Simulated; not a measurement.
# YSi2Ni2: magnetic order and moments, part 2 of 2

The task, for YSi2Ni2: make a base run at the listed cell, then find which magnetic order is lowest.

DFT PBE, scalar-relativistic, plane waves, PAW for the base; runs at other levels say so in their headings and inputs. Earlier steps stand in the parts before. Steps at another level of theory say so in their titles or inputs.

**5. Magnetic start: antiferromagnetic in the cell, signs +-**

The input, input.yaml:

```yaml
crystal:
  lattice:
    - [-1.9795, 1.9795, 4.775]
    - [1.9795, -1.9795, 4.775]
    - [1.9795, 1.9795, -4.775]
  atoms:
    - { symbol: "Y", position: [0.0, 0.0, 0.0] }
    - { symbol: Si, position: [0.37, 0.37, 0.0] }
    - { symbol: Si, position: [0.63, 0.63, 0.0] }
    - { symbol: Ni, position: [0.75, 0.25, 0.5], spin: 2.0 }
    - { symbol: Ni, position: [0.25, 0.75, 0.5], spin: -2.0 }
basis:
  ecutwfc: 420
kpoints:
  mp_grid: { grid: [12, 12, 12] }
hamiltonian:
  xc: pbe
scf:
  occupations: { method: gaussian, width: 0.1 }
  lower_state_search: "off"
output:
  forces: true
  stress: true
  eigenvalues: true
  populations: true
magnetization:
  spin_polarized: true
```

What it wrote (excerpt; [...] marks lines left out):

```text
Warning: RAYON_NUM_THREADS=2 ignored (pool sized by the plan → 2); use --threads N
[...]
Pseudopotentials: kind: paw
Pseudopotential: Y, paw, valence charge 11, recommended cutoff 420 eV (normal), Y.paw
Pseudopotential: Si, paw, valence charge 4, recommended cutoff 420 eV (normal), Si.paw
Pseudopotential: Ni, paw, valence charge 18, recommended cutoff 420 eV (normal), Ni.paw
Functional definition: PBE
[...]
Crystal: 5 atoms, lattice volume = 74.842 Å³
Basis set: ecut = 420 eV, 1491 PW (Γ), exchange–correlation on 80×80×80 points (8 copies of the dense FFT grid, shifted against one another)
Bands: 36, of which v1, the nominal top of the filled ones, is band 28 counted from 1 (27 counted from 0)
Symmetry: 8 space group operations
Space group: I-4m2 (ITA 119), of the structure as read, at distance tolerance 4.2e-5 Å
Magnetic group: BNS 139.538 (UNI 1198), of the structure as read, at distance tolerance 4.2e-5 Å
k-points: 163 of 1728 (time reversal used)
[...]
Starting moments: Σ|m| = 4 μB on 2 of 5 sites
[...]
WARN: the starting moments were not kept: the SCF closed with an absolute magnetisation of 2.6e-6 μB, where they sum to 4 μB in size (2 sites). That is at most 0.1 of that sum. Measured as dr2_m measures the in/out step, that magnetisation stands 2.2e-12 eV from none, at or under the [...]
Free energy (F): -16804.039332 eV
[...]
E sigma→0 (E₀):  -16804.030958 eV
Entropy (-TS):   -0.016750 eV (-3.350 meV/atom)
Fermi energy:    13.349751 eV
[...]
--- Forces (eV/Å), atoms counted from 1 ---
  atom   1  Y     -0.00000000     0.00000000    -0.00000000
  atom   2  Si     0.00000000     0.00000000     0.43920716
  atom   3  Si    -0.00000000     0.00000000    -0.43920716
  atom   4  Ni    -0.00000000     0.00000000     0.00000000
  atom   5  Ni     0.00000000     0.00000000     0.00000000
[...]
--- Stress (GPa, compression-positive) ---
        1.800353       0.000000      -0.000000
        0.000000       1.800353       0.000000
        0.000000       0.000000       0.275933
  P = ⅓ Tr σ = 1.2922 GPa (12.922 kbar)
--- Band table (eV; the first three rows and the last of 326) ---
[...]
--- Löwdin populations: 5 sites ---
  site symbol       q [e]    m [muB]
     0      Y     10.7131     0.0000
     1     Si      4.3874     0.0000
     2     Si      4.3874     0.0000
     3     Ni     17.4907     0.0000
     4     Ni     17.4907     0.0000
  spilling = 0.009649 (of n_electrons = 55.000000)
```

Wall time 33 s (2 threads of an x86-64 CPU, shared host); peak memory 0.93 GiB.

Read-out: -3360.8062 eV/atom at zero smearing, pressure 1.29 GPa, largest force 0.439 eV/Å and no gap on the mesh. The moments have vanished. The log warns that the starting moments were lost.

**6. Which state is lowest**

All runs keep the base geometry. Signs run over the atoms with starting moments. Energies are extrapolated to zero smearing. Site moments are spin moments in atom-centred spheres that scale with the neighbour distance.

| start | ends | energy above the lowest (meV/atom) | site moments (μB) | gap on the mesh (eV) | pressure (GPa) | CPU time |
| --- | --- | --- | --- | --- | --- | --- |
| no spin | non-magnetic (imposed) | 0.00 | none | metal | 1.3 | 11 s |
| large parallel starting moments | non-magnetic | 0.00 | none over 0.05 | metal | 1.3 | 43 s |
| antiferromagnetic in the cell, signs +- | non-magnetic | 0.00 | none over 0.05 | metal | 1.3 | 64 s |

**7. Magnetic start with r2SCAN: no spin polarisation**

The input, input.yaml:

```yaml
crystal:
  lattice:
    - [-1.9795, 1.9795, 4.775]
    - [1.9795, -1.9795, 4.775]
    - [1.9795, 1.9795, -4.775]
  atoms:
    - { symbol: "Y", position: [0.0, 0.0, 0.0] }
    - { symbol: Si, position: [0.37, 0.37, 0.0] }
    - { symbol: Si, position: [0.63, 0.63, 0.0] }
    - { symbol: Ni, position: [0.75, 0.25, 0.5] }
    - { symbol: Ni, position: [0.25, 0.75, 0.5] }
basis:
  ecutwfc: 500
kpoints:
  mp_grid: { grid: [12, 12, 12] }
hamiltonian:
  xc: r2scan
scf:
  occupations: { method: gaussian, width: 0.1 }
  lower_state_search: "off"
output:
  forces: true
  stress: true
  eigenvalues: true
```

What it wrote (excerpt; [...] marks lines left out):

```text
Warning: RAYON_NUM_THREADS=2 ignored (pool sized by the plan → 2); use --threads N
[...]
Pseudopotentials: kind: paw
Pseudopotential: Y, paw, valence charge 11, recommended cutoff 500 eV (meta_gga), Y.paw
Pseudopotential: Si, paw, valence charge 4, recommended cutoff 500 eV (meta_gga), Si.paw
Pseudopotential: Ni, paw, valence charge 18, recommended cutoff 500 eV (meta_gga), Ni.paw
Functional definition: r2SCAN
[...]
Crystal: 5 atoms, lattice volume = 74.842 Å³
Basis set: ecut = 500 eV, 1905 PW (Γ), exchange–correlation on 180×180×180 points (64 copies of the dense FFT grid, shifted against one another)
Bands: 33, of which v1, the nominal top of the filled ones, is band 28 counted from 1 (27 counted from 0)
Symmetry: 16 space group operations
Space group: I4/mmm (ITA 139), of the structure as read, at distance tolerance 4.2e-5 Å
k-points: 163 of 1728
[...]
SCF iter  10: F=-16832.824461 eV  HF=-16832.824461 eV  |F-HF|=1.86e-9  |Δ(HF+E_count)|=   9.47e-9  Δρ=2.24e-6  dr2=3.07e-9  dr2_τ=5.38e-11  ethr=1.82e-10  ⟨swp⟩=8.7  Hψ=24446  notcnv=0
[...]
SCF converged after 10 iterations
Free energy (F): -16832.824461 eV
[...]
E sigma→0 (E₀):  -16832.816696 eV
Entropy (-TS):   -0.015531 eV (-3.106 meV/atom)
Fermi energy:    13.327608 eV
[...]
--- Forces (eV/Å), atoms counted from 1 ---
  atom   1  Y     -0.00000000     0.00000000     0.00000000
  atom   2  Si     0.00000000    -0.00000000     0.21143249
  atom   3  Si     0.00000000     0.00000000    -0.21143249
  atom   4  Ni     0.00000000     0.00000000     0.00000000
  atom   5  Ni    -0.00000000     0.00000000     0.00000000
[...]
--- Stress (GPa, compression-positive) ---
       -1.016262      -0.000000       0.000000
       -0.000000      -1.016262       0.000000
       -0.000000       0.000000      -2.141283
  P = ⅓ Tr σ = -1.3913 GPa (-13.913 kbar)
--- Band table (eV; the first three rows and the last of 163) ---
[...]
```

Run time: 14 s. Hardware: 2 threads of an x86-64 CPU, shared host; peak memory 1.1 GiB.

Result: -3366.5633 eV/atom at zero smearing, pressure -1.39 GPa, largest force 0.211 eV/Å and no gap on the mesh.

**8. Magnetic start with r2SCAN: large parallel starting moments**

input.yaml: that of step 7 with these lines changed.

```diff
@@ -9,4 +9,4 @@
     - { symbol: Si, position: [0.63, 0.63, 0.0] }
-    - { symbol: Ni, position: [0.75, 0.25, 0.5] }
-    - { symbol: Ni, position: [0.25, 0.75, 0.5] }
+    - { symbol: Ni, position: [0.75, 0.25, 0.5], spin: 3.5 }
+    - { symbol: Ni, position: [0.25, 0.75, 0.5], spin: 3.5 }
 basis:
@@ -24 +24,4 @@
   eigenvalues: true
+  populations: true
+magnetization:
+  spin_polarized: true
```

What it wrote (excerpt; [...] marks lines left out):

```text
Warning: RAYON_NUM_THREADS=2 ignored (pool sized by the plan → 2); use --threads N
[...]
Pseudopotentials: kind: paw
Pseudopotential: Y, paw, valence charge 11, recommended cutoff 500 eV (meta_gga), Y.paw
Pseudopotential: Si, paw, valence charge 4, recommended cutoff 500 eV (meta_gga), Si.paw
Pseudopotential: Ni, paw, valence charge 18, recommended cutoff 500 eV (meta_gga), Ni.paw
Functional definition: r2SCAN
[...]
Crystal: 5 atoms, lattice volume = 74.842 Å³
Basis set: ecut = 500 eV, 1905 PW (Γ), exchange–correlation on 180×180×180 points (64 copies of the dense FFT grid, shifted against one another)
Bands: 38, of which v1, the nominal top of the filled ones, is band 28 counted from 1 (27 counted from 0)
Symmetry: 16 space group operations
Space group: I4/mmm (ITA 139), of the structure as read, at distance tolerance 4.2e-5 Å
Magnetic group: BNS 139.531 (UNI 1191), of the structure as read, at distance tolerance 4.2e-5 Å
k-points: 163 of 1728
[...]
Starting moments: Σ|m| = 7 μB on 2 of 5 sites
[...]
WARN: the starting moments were not kept: the SCF closed with an absolute magnetisation of 6.8e-6 μB, where they sum to 7 μB in size (2 sites). That is at most 0.1 of that sum. Measured as dr2_m measures the in/out step, that magnetisation stands 7.5e-12 eV from none, at or under the [...]
Free energy (F): -16832.824461 eV
[...]
E sigma→0 (E₀):  -16832.816696 eV
Entropy (-TS):   -0.015531 eV (-3.106 meV/atom)
Fermi energy:    13.327621 eV
[...]
--- Forces (eV/Å), atoms counted from 1 ---
  atom   1  Y     -0.00000000     0.00000000     0.00000000
  atom   2  Si     0.00000000    -0.00000000     0.21145095
  atom   3  Si     0.00000000     0.00000000    -0.21145095
  atom   4  Ni    -0.00000000    -0.00000000     0.00000000
  atom   5  Ni     0.00000000     0.00000000     0.00000000
[...]
--- Stress (GPa, compression-positive) ---
       -1.016376      -0.000000      -0.000000
       -0.000000      -1.016376       0.000000
        0.000000       0.000000      -2.141346
  P = ⅓ Tr σ = -1.3914 GPa (-13.914 kbar)
--- Band table (eV; the first three rows and the last of 326) ---
[...]
--- Löwdin populations: 5 sites ---
  site symbol       q [e]    m [muB]
     0      Y     10.6421     0.0000
     1     Si      4.4088    -0.0000
     2     Si      4.4088    -0.0000
     3     Ni     17.4998     0.0000
     4     Ni     17.4998     0.0000
  spilling = 0.009829 (of n_electrons = 55.000000)
```

Run time: 77 s. Hardware: 2 threads of an x86-64 CPU, shared host; peak memory 1.5 GiB.

This run gives -3366.5633 eV/atom at zero smearing, pressure -1.39 GPa, largest force 0.211 eV/Å and no gap on the mesh. The moments have vanished. The log warns that the starting moments were lost; that the state wasn't tested for a lower one.

**9. Which state is lowest with r2SCAN**

All runs keep the base geometry. Energies are extrapolated to zero smearing. Site moments are spin moments in atom-centred spheres that scale with the neighbour distance.

| start | ends | energy above the lowest (meV/atom) | site moments (μB) | gap on the mesh (eV) | pressure (GPa) | CPU time |
| --- | --- | --- | --- | --- | --- | --- |
| no spin | non-magnetic (imposed) | 0.00 | none | metal | -1.4 | 27 s |
| large parallel starting moments | non-magnetic | 0.00 | none over 0.05 | metal | -1.4 | 2.5 min |

**10. Results**

The summary covers parts 1 to 2.

| quantity | value |
| --- | --- |
| base run | pressure 1.3 GPa, largest force 0.44 eV/Å, no gap on the mesh |
| magnetic state | non-magnetic from all starts in the table |
| magnetic state with r2SCAN | non-magnetic from all starts in the table |

No start in the table keeps a moment. All starts in the table with r2SCAN end without moments: as far as tried, the cell is non-magnetic at this level. 
